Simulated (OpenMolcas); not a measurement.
# Os⁴⁺ among point charges: CASSCF and CASPT2 levels and susceptibility

Aim: the splitting of the states of Os⁴⁺ in the field of 6 point charges, its lowest levels with spin-orbit coupling and its magnetic susceptibility.

The numbers are computed with OpenMolcas 26.06 (state-averaged CASSCF and CASPT2, spin-orbit coupling by RASSI with atomic mean-field integrals), except any that are marked as measured or tabulated.

**1. The atom as given**

```
Species                           : Os⁴⁺ (osmium, Z = 76, 72 electrons)
Basis                             : ANO-RCC-VDZP [7s6p4d2f1g], 68 functions
Scalar Hamiltonian                : DKH2, point nucleus
Inactive shells                   : 1s 2s 2p 3s 3p 3d 4s 4p 4d 4f 5s 5p
Active space                      : 4 electrons in 5 orbitals (5d)
Some configurations of this space : 5d⁴
Orbitals                          : optimised for each spin and parity, averaged over all roots
```

The outer shells:

5d4
```
5d [↑ ][↑ ][↑ ][↑ ][  ]
```

The ion sits among 6 point charges of -1.36 e arranged as an octahedron (Oh), 1.84 Å from the ion.

Each step is its own input file, run in one work folder so that later steps find the files of earlier ones. Labels, J, g values, rates, χT and fits are worked out afterwards by a script from the matrices that RASSI stores. The input lists half of the charges; inversion (Group=XYZ) makes the rest.

**2. One- and two-electron integrals**

File a.inp:

```
&GATEWAY
Coord
1

Os 0.0 0.0 0.0
Basis=ANO-RCC-VDZP
Group=XYZ
NoMove
AngMom=0.0 0.0 0.0
AMFI
XField
3 Angstrom 0
1.840000 0.000000 0.000000 -1.360000
0.000000 1.840000 0.000000 -1.360000
0.000000 0.000000 1.840000 -1.360000
&SEWARD
```

Command:

```console
> OMP_NUM_THREADS=1 MOLCAS_MEM=1689 MOLCAS_PROJECT=a pymolcas a.inp > a.log
```

The program printed:

```text
Basis set label: OS.ANO-RCC...7S6P4D2F1G.

      Electronic valence basis set:
      ------------------
      Associated Effective Charge  76.000000 au
      Associated Actual Charge     76.000000 au
      Nuclear Model: Point charge

      Shell  nPrim  nBasis  Cartesian Spherical Contaminant
         s      24       7        X
         p      21       6        X
         d      15       4                 X
         f      11       2                 X
         g       4       1                 X
                  Relativistic Douglas-Kroll-Hess integrals:
                    - DKH order of Hamiltonian: 2
                    - DKH order of Properties : 0
                  Atomic mean-field integrals
```

**3. Reference wave functions, quintets of even parity, 5 roots**

File a.inp:

```
&RASSCF
FileOrb=start.orb
Symmetry=1
Spin=5
nActEl=4 0 0
Inactive=15 19
Ras2=5 0
CIRoot=5 5 1
SDav=5
CIMx=300
Iter=120 100
PrWF=0.3
OrbListing=Nothing
MaxOrb=0
>>> COPY $Project.JobIph JOB001
```

start.orb holds the contracted functions of the basis, ordered by shell, or the orbitals of the step before.

The program printed, shortened:

```text
[...]
      Number of active orbitals                  5
[...]
      Spin quantum number                      2.0
[...]
      Active orbitals                            5   0
[...]
      Number of CSFs                             5
      Number of root(s) required                 5
[...]
      Convergence after  8 iterations
[...]
      Natural orbitals and occupation numbers for root  1
      sym 1:   1.000000   1.000000  -0.000000   1.000000   1.000000
      Natural orbitals and occupation numbers for root  2
      sym 1:   1.000000   1.000000   1.000000   1.000000   0.000000
      Natural orbitals and occupation numbers for root  3
      sym 1:   0.000000   1.000000   1.000000   1.000000   1.000000
::    RASSCF root number  1 Total energy: -17243.70443670
::    RASSCF root number  2 Total energy: -17243.70443670
::    RASSCF root number  3 Total energy: -17243.65230051
::    RASSCF root number  4 Total energy: -17243.65230051
::    RASSCF root number  5 Total energy: -17243.65230051
```

**4. Reference wave functions, triplets of even parity, 45 roots**

File a.inp:

```
&RASSCF
FileOrb=start.orb
Symmetry=1
Spin=3
nActEl=4 0 0
Inactive=15 19
Ras2=5 0
CIRoot=45 45 1
SDav=45
CIMx=300
Iter=120 100
PrWF=0.3
OrbListing=Nothing
MaxOrb=0
>>> COPY $Project.JobIph JOB002
```

Command:

```console
> OMP_NUM_THREADS=1 MOLCAS_MEM=1689 MOLCAS_PROJECT=a pymolcas a.inp > a.log
```

The program printed, shortened:

```text
[...]
      Number of active orbitals                  5
[...]
      Spin quantum number                      1.0
[...]
      Active orbitals                            5   0
[...]
      Number of CSFs                            45
      Number of root(s) required                45
[...]
      Convergence after  7 iterations
[...]
      Natural orbitals and occupation numbers for root  1
      sym 1:   0.022555   1.917134   0.999878   1.000105   0.060327
      Natural orbitals and occupation numbers for root  2
      sym 1:   0.022399   1.001138   1.918474   0.998682   0.059307
      Natural orbitals and occupation numbers for root  3
      sym 1:   0.998657   1.001174   0.059389   1.918374   0.022405
::    RASSCF root number  1 Total energy: -17243.66493004
::    RASSCF root number  2 Total energy: -17243.66493004
::    RASSCF root number  3 Total energy: -17243.66493004
[...]
::    RASSCF root number 27 Total energy: -17243.54692644
::    RASSCF root number 28 Total energy: -17243.54575821
::    RASSCF root number 29 Total energy: -17243.54575821
::    RASSCF root number 30 Total energy: -17243.54062436
```

**5. Reference wave functions, singlets of even parity, 50 roots**

File a.inp:

```
&RASSCF
FileOrb=start.orb
Symmetry=1
Spin=1
nActEl=4 0 0
Inactive=15 19
Ras2=5 0
CIRoot=50 50 1
SDav=50
CIMx=300
Iter=120 100
PrWF=0.3
OrbListing=Nothing
MaxOrb=0
>>> COPY $Project.JobIph JOB003
```

The program printed, shortened:

```text
[...]
      Number of active orbitals                  5
[...]
      Spin quantum number                      0.0
[...]
      Active orbitals                            5   0
[...]
      Number of CSFs                            50
      Number of root(s) required                50
[...]
      Convergence after  7 iterations
[...]
      Natural orbitals and occupation numbers for root  1
      sym 1:   1.861667   0.047609   0.997972   0.998111   0.094641
      Natural orbitals and occupation numbers for root  2
      sym 1:   0.998123   0.094640   0.997960   1.861671   0.047607
      Natural orbitals and occupation numbers for root  3
      sym 1:   1.861729   0.997247   0.047576   0.998837   0.094611
::    RASSCF root number  1 Total energy: -17243.62291195
::    RASSCF root number  2 Total energy: -17243.62291195
::    RASSCF root number  3 Total energy: -17243.62291195
[...]
::    RASSCF root number 27 Total energy: -17243.50819372
::    RASSCF root number 28 Total energy: -17243.49829911
::    RASSCF root number 29 Total energy: -17243.48442384
::    RASSCF root number 30 Total energy: -17243.48442384
```

**6. RASSI: spin-orbit coupling between the states**

File a.inp:

```
&RASSI
NrOfJobIphs=3 5 45 50
1 2 3 4 5
1 2 3 4 5 6 7 8 9 10 11 12 13 14 15 16 17 18 19 20 21 22 23 24 25 26 27
28 29 30 31 32 33 34 35 36 37 38 39 40 41 42 43 44 45
1 2 3 4 5 6 7 8 9 10 11 12 13 14 15 16 17 18 19 20 21 22 23 24 25 26 27
28 29 30 31 32 33 34 35 36 37 38 39 40 41 42 43 44 45 46 47 48 49 50
IphNames
JOB001
JOB002
JOB003
EJob
SpinOrbit
DIPRint=1.0
SOCoupling=1000.0
Subsets=2
Property=9
'ANGMOM' 1 'ANGMOM' 2 'ANGMOM' 3 'MLTPL  1' 1 'MLTPL  1' 2 'MLTPL  1' 3
'AMFI' 1 'AMFI' 2 'AMFI' 3
SOProperty=3
'ANGMOM' 1 'ANGMOM' 2 'ANGMOM' 3
```

The program printed, shortened:

```text
SPIN-FREE ENERGIES:
  (Shifted by EMIN (a.u.) =     -17243.7044366971)
 SF State       Relative EMIN(au)   Rel lowest level(eV)    D:o, cm**(-1)      L_eff
     1             0.0000000000        0.0000000000              0.0000         2.0
     2             0.0000000000        0.0000000000              0.0000         2.0
     6             0.0395066526        1.0750307842           8670.7080         4.0
     7             0.0395066526        1.0750307842           8670.7080         4.0
     8             0.0395066526        1.0750307842           8670.7080         4.0
     3             0.0521361895        1.4186979906          11442.5710         2.0
     4             0.0521361895        1.4186979906          11442.5710         2.0
     5             0.0521361895        1.4186979906          11442.5710         2.0
    51             0.0815247456        2.2184013402          17892.6135         4.8
    52             0.0815247456        2.2184013402          17892.6135         4.8
[...]
Eigenvalues of complex Hamiltonian:
   -----------------------------------
  (Shifted by EMIN (a.u.) =     -17243.7044366971)
 SO State       Relative EMIN(au)   Rel lowest level(eV)    D:o, cm**(-1)     J-value
     1            -0.0513304830        0.0000000000              0.0000         1.3
     2            -0.0306998686        0.5613876166           4527.8965         1.6
     3            -0.0306998686        0.5613876167           4527.8965         1.7
     4            -0.0306998686        0.5613876166           4527.8965         1.7
     5            -0.0179251380        0.9090057468           7331.6258         2.1
     6            -0.0179251380        0.9090057468           7331.6258         1.9
     7            -0.0135758225        1.0273566509           8286.1902         2.2
     8            -0.0135758225        1.0273566510           8286.1902         2.1
     9            -0.0135758225        1.0273566511           8286.1902         2.3
    10            -0.0080581680        1.1774996772           9497.1754         2.4
    11             0.0160264124        1.8328744986          14783.1298         2.8
[...]
```

These steps: 37 s of run time, 1 thread of Arm Neoverse N1, shared host.

Spin-free states, with their symmetry labels:

| state | degeneracy | E (cm-1) | free-ion L (%) |
| --- | --- | --- | --- |
| 5E | 2 | 0 | D (100) |
| 3T1 | 3 | 8671 | H (45) |
| 5T2 | 3 | 11443 | D (100) |
| 1T2 | 3 | 17893 | G (52) |
| 3E | 2 | 18098 | H (89) |
| 3T1 | 3 | 18686 | H (45) |
| 1E | 2 | 18895 | I (69) |
| 3T2 | 3 | 19424 | F (53) |
| 3A1 | 1 | 21296 | G (100) |
| 3A2 | 1 | 21307 | F (100) |
| 1A1 | 1 | 24349 | G (41) |
| 3E | 2 | 24710 | G (58) |
| 1A2 | 1 | 27087 | I (95) |
| 1T2 | 3 | 27218 | I (61) |
| 3T1 | 3 | 27978 | H (51) |
| 1T1 | 3 | 29010 | G (46) |
| 3T2 | 3 | 29813 | H (43) |
| 3T1 | 3 | 30874 | F (39) |
| 1E | 2 | 32045 | D (56) |
| 3T2 | 3 | 34570 | D (45) |
| 3E | 2 | 34826 | D (59) |
| 3T2 | 3 | 35953 | G (48) |
| 1T2 | 3 | 38177 | I (88) |
| 3T1 | 3 | 38715 | P (44) |

With spin-orbit coupling:

```
E (cm-1)  Degeneracy  Label  2S+1
     0.0           1     A1     5
    4528           3     T1     5
    7332           2      E     5
    8286           3     T2     5
    9497           1     A2     5
   14783           3     T2     3
   15378           1     A1     3
   16167           3     T1     3
   16268           2      E     3
   18022           1     A1     5
   18785           3     T2     5
   18939           3     T1     5
   20041           3     T1     5
   20323           2      E     3
   20902           3     T2     3
   25247           3     T2     3
   25481           3     T1     3
   27137           2      E     1
   27664           3     T2     3
   28011           3     T1     3
   28646           1     A1     3
   29799           3     T1     3
   30254           3     T2     3
   30428           2      E     3
```

The table of states holds 24 of 43 computed; the rest, higher up, is left out.

Powder χT (cm³ K/mol): 0.00 at 2 K, 0.00 at 5 K, 0.00 at 10 K, 0.01 at 20 K, 0.02 at 50 K, 0.03 at 100 K, 0.05 at 150 K, 0.07 at 200 K, 0.08 at 250 K, 0.10 at 300 K.

A ligand-field fit to the states below 45000 cm-1 gives 10Dq = 11888 cm-1, B = 845 cm-1 and C = 3486 cm-1 (C/B = 4.12), with a deviation of 187 cm-1.

**7. CASPT2: IPEA 0.25, imaginary shift 0.1 (closed shells correlated: 5s 5p)**

File a.inp:

```
>>> COPY JOB001 $Project.JobIph
&CASPT2
Multistate=5 1 2 3 4 5
NoMult
Frozen=14 16
IPEA=0.25
Imaginary=0.1
MaxIter=60
WThr=0.0 0.3 0.05
PrWF=0.5
NoMix
>>> COPY JOB002 $Project.JobIph
&CASPT2
Multistate=45 1 2 3 4 5 6 7 8 9 10 11 12 13 14 15 16 17 18 19 20 21 22
23 24 25 26 27 28 29 30 31 32 33 34 35 36 37 38 39 40 41 42 43 44 45
NoMult
Frozen=14 16
IPEA=0.25
Imaginary=0.1
MaxIter=60
WThr=0.0 0.3 0.05
PrWF=0.5
NoMix
>>> COPY JOB003 $Project.JobIph
&CASPT2
Multistate=50 1 2 3 4 5 6 7 8 9 10 11 12 13 14 15 16 17 18 19 20 21 22
23 24 25 26 27 28 29 30 31 32 33 34 35 36 37 38 39 40 41 42 43 44 45 46
47 48 49 50
NoMult
Frozen=14 16
IPEA=0.25
Imaginary=0.1
MaxIter=60
WThr=0.0 0.3 0.05
PrWF=0.5
NoMix
```

Command:

```console
> OMP_NUM_THREADS=1 MOLCAS_MEM=1689 MOLCAS_PROJECT=a pymolcas a.inp > a.log
```

The program printed, shortened:

```text
[...]
      Active orbitals                            5   0
[...]
      E2 (Variational):          -0.1877162811
      Total energy:          -17243.8921529781
[...]
::    CASPT2 Root  1     Total energy: -17243.89215298
::    CASPT2 Root  2     Total energy: -17243.89212801
[...]
::    CASPT2 Root 27     Total energy: -17243.71397233
::    CASPT2 Root 28     Total energy: -17243.70276735
::    CASPT2 Root 29     Total energy: -17243.68979670
::    CASPT2 Root 30     Total energy: -17243.68991897
```

This run took 16 s in all on 1 thread of Arm Neoverse N1, shared host.

SS-CASPT2: lowest energy less the reference's lowest, -0.1877 hartree; reference weights 0.953 to 0.969.

Spin-free states, with their symmetry labels:

| state | degeneracy | E (cm-1) | free-ion L (%) |
| --- | --- | --- | --- |
| 5E | 2 | 0 | D (100) |
| 3T1 | 3 | 7645 | H (45) |
| 5T2 | 3 | 11634 | D (100) |
| 1T2 | 3 | 16221 | G (52) |
| 3T1 | 3 | 17076 | H (45) |
| 3E | 2 | 17233 | H (89) |
| 1E | 2 | 17287 | I (69) |
| 3T2 | 3 | 17759 | F (53) |
| 3A2 | 1 | 19283 | F (100) |
| 3A1 | 1 | 19640 | G (100) |
| 1A1 | 1 | 21843 | G (41) |
| 3E | 2 | 22583 | G (58) |
| 1T2 | 3 | 25551 | I (61) |
| 1A2 | 1 | 25835 | I (95) |
| 3T1 | 3 | 26832 | H (51) |
| 1T1 | 3 | 27126 | G (46) |
| 1E | 2 | 28321 | D (56) |
| 3T2 | 3 | 28656 | H (43) |
| 3T1 | 3 | 29578 | F (39) |
| 3T2 | 3 | 32021 | D (45) |
| 3E | 2 | 32738 | D (59) |
| 3T2 | 3 | 34108 | G (48) |
| 3T1 | 3 | 36679 | P (44) |
| 1T2 | 3 | 37304 | I (88) |

With spin-orbit coupling:

| E (cm-1) | Degeneracy | Label | 2S+1 |
| --- | --- | --- | --- |
| 0 | 1 | A1 | 5 |
| 4890 | 3 | T1 | 5 |
| 7810 | 2 | E | 5 |
| 8770 | 3 | T2 | 5 |
| 10030 | 1 | A2 | 5 |
| 14300 | 3 | T2 | 3 |
| 15260 | 1 | A1 | 3 |
| 15720 | 2 | E | 3 |
| 16070 | 3 | T1 | 3 |
| 18140 | 1 | A1 | 5 |
| 18910 | 3 | T1 | 3 |
| 19020 | 3 | T2 | 5 |
| 20300 | 3 | T1 | 5 |
| 20320 | 2 | E | 3 |
| 20900 | 3 | T2 | 3 |
| 24870 | 3 | T2 | 3 |
| 25190 | 3 | T1 | 3 |
| 26690 | 2 | E | 1 |
| 26940 | 3 | T2 | 3 |
| 27410 | 3 | T1 | 3 |
| 28300 | 1 | A1 | 3 |
| 28920 | 3 | T1 | 3 |
| 29360 | 3 | T2 | 3 |
| 29420 | 2 | E | 3 |

Powder χT (cm³ K/mol): 0.00 at 2 K, 0.00 at 5 K, 0.00 at 10 K, 0.01 at 20 K, 0.01 at 50 K, 0.03 at 100 K, 0.04 at 150 K, 0.06 at 200 K, 0.07 at 250 K, 0.09 at 300 K.

A ligand-field fit to the states below 45000 cm-1 gives 10Dq = 12022 cm-1, B = 694 cm-1 and C = 3335 cm-1 (C/B = 4.80), with a deviation of 403 cm-1.

**8. The methods side by side**

A. CASSCF
B. SS-CASPT2, IPEA 0.25, imaginary shift 0.1 (closed shells correlated: 5s 5p)

| method | ground state | first state of that spin (cm-1) | first gap with spin-orbit (cm-1) | χT at 300 K |
| --- | --- | --- | --- | --- |
| A | 5E | 5T2 11440 | 4527.9 | 0.10 |
| B | 5E | 5T2 11630 | 4886.4 | 0.09 |

**9. Outcome**

```
                                            quantity                                                                        value
                                              method  SS-CASPT2, IPEA 0.25, imaginary shift 0.1 (closed shells correlated: 5s 5p)
                              spin-free ground state                                               5E, 2-fold in its orbital part
first state of the same spin within the active space                                                            5T2 at 11600 cm⁻¹
                                        lowest level                                                                    1-fold A1
                                          next level                                                                  4886.4 cm⁻¹
                                         χT at 300 K                                                               0.09 cm³ K/mol
                           effective moment at 300 K                                                                      0.84 μB
```

Cost by method:

```
                                              method  time of its own steps  time with the reference
                                           A. CASSCF                   37 s                     37 s
B. SS-CASPT2, IPEA 0.25, imaginary shift 0.1, +5s 5p                   16 s                     53 s
```

Times are of one thread on a shared host.

**Reading.** The spin-free ground state (5E) comes to 100 % from free-ion D terms and keeps the highest spin of the shell. χT at 300 K is 0.09, against 3.01 cm³ K/mol for the spin alone, so spin-orbit coupling lowers it. An active space of the d shell alone favours high spin; real ions in strong fields can be low spin. A ligand-field fit to the states below 45000 cm-1 gives 10Dq = 12022 cm-1, B = 694 cm-1 and C = 3335 cm-1 (C/B = 4.80), with a deviation of 403 cm-1. CASPT2 does not keep the components of a term degenerate, and the means are used. An orbital doublet at a regular site is open to a Jahn-Teller distortion, which this geometry leaves out. The field of point charges can differ much from that of real complexes. With metal d orbitals alone active, the gaps between spin states are rough; where two lie within a few thousand cm-1, their order is open. This is an electrostatic model: the charges have no orbitals.
